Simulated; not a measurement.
Program: an electronic-structure code.

Input:

```yaml
crystal:
  lattice:
    - [5.80316, 0.0, 0.0]
    - [-2.90158, 5.025684, 0.0]
    - [0.0, 0.0, 18.258005]
  atoms:
    - { symbol: W, position: [0.0, 0.0, 0.0547705] }
    - { symbol: C, position: [0.3333333, 0.1666667, 0.1325082] }
    - { symbol: W, position: [0.0, 0.0, 0.2102459] }
    - { symbol: C, position: [0.3333333, 0.1666667, 0.2879835] }
    - { symbol: W, position: [0.0, 0.5, 0.0547705] }
    - { symbol: C, position: [0.3333333, 0.6666667, 0.1325082] }
    - { symbol: W, position: [0.0, 0.5, 0.2102459] }
    - { symbol: C, position: [0.3333333, 0.6666667, 0.2879835] }
    - { symbol: W, position: [0.5, 0.0, 0.0547705] }
    - { symbol: C, position: [0.8333333, 0.1666667, 0.1325082] }
    - { symbol: W, position: [0.5, 0.0, 0.2102459] }
    - { symbol: C, position: [0.8333333, 0.1666667, 0.2879835] }
    - { symbol: W, position: [0.5, 0.5, 0.0547705] }
    - { symbol: C, position: [0.8333333, 0.6666667, 0.1325082] }
    - { symbol: W, position: [0.5, 0.5, 0.2102459] }
    - { symbol: C, position: [0.8333333, 0.6666667, 0.2879835] }
    - { symbol: Cl, position: [0.8258502, 0.9130057, 0.5220584] }
    - { symbol: Cl, position: [1.0698423, 1.3072653, 0.5247969] }
basis:
  ecutwfc: 420.0
kpoints:
  mp_grid: { grid: [2, 2, 1] }
hamiltonian:
  xc: pbesol
  pseudopotentials: { kind: paw, paw: { folder: soft_1 } }
scf:
  occupations: { method: fermi_dirac, width: 0.15 }
  lower_state_search: "off"
  max_iter: 69
md:
  timestep: -0.5
  n_steps: 25
  ensemble: nve
  initial_velocities: zero
  seed: 952831
  initial_site_velocities:
    - { site: 16, velocity: [0.012988, 0.0, -0.015478] }
    - { site: 17, velocity: [0.012988, 0.0, -0.015478] }
  constraints: [{ sites: [0, 4, 8, 12] }]
```

Command:

```bash
$ dft run input.yaml --threads 2 --pin off --max-ram 5120MiB --backend cpu --events-out ev --progress --plain --runs-dir out
```

Problem. Does this input run?

Solution. The input was rejected before any iteration.

```
Error: invalid value for `md.timestep`: must be finite and > 0; got -0.5 fs
```

The PBEsol dynamics run behind this (18 atoms in its input) lasted 0.03 s of wall time on 2 threads of Arm Neoverse V1. The host was shared, and the program was a development build.
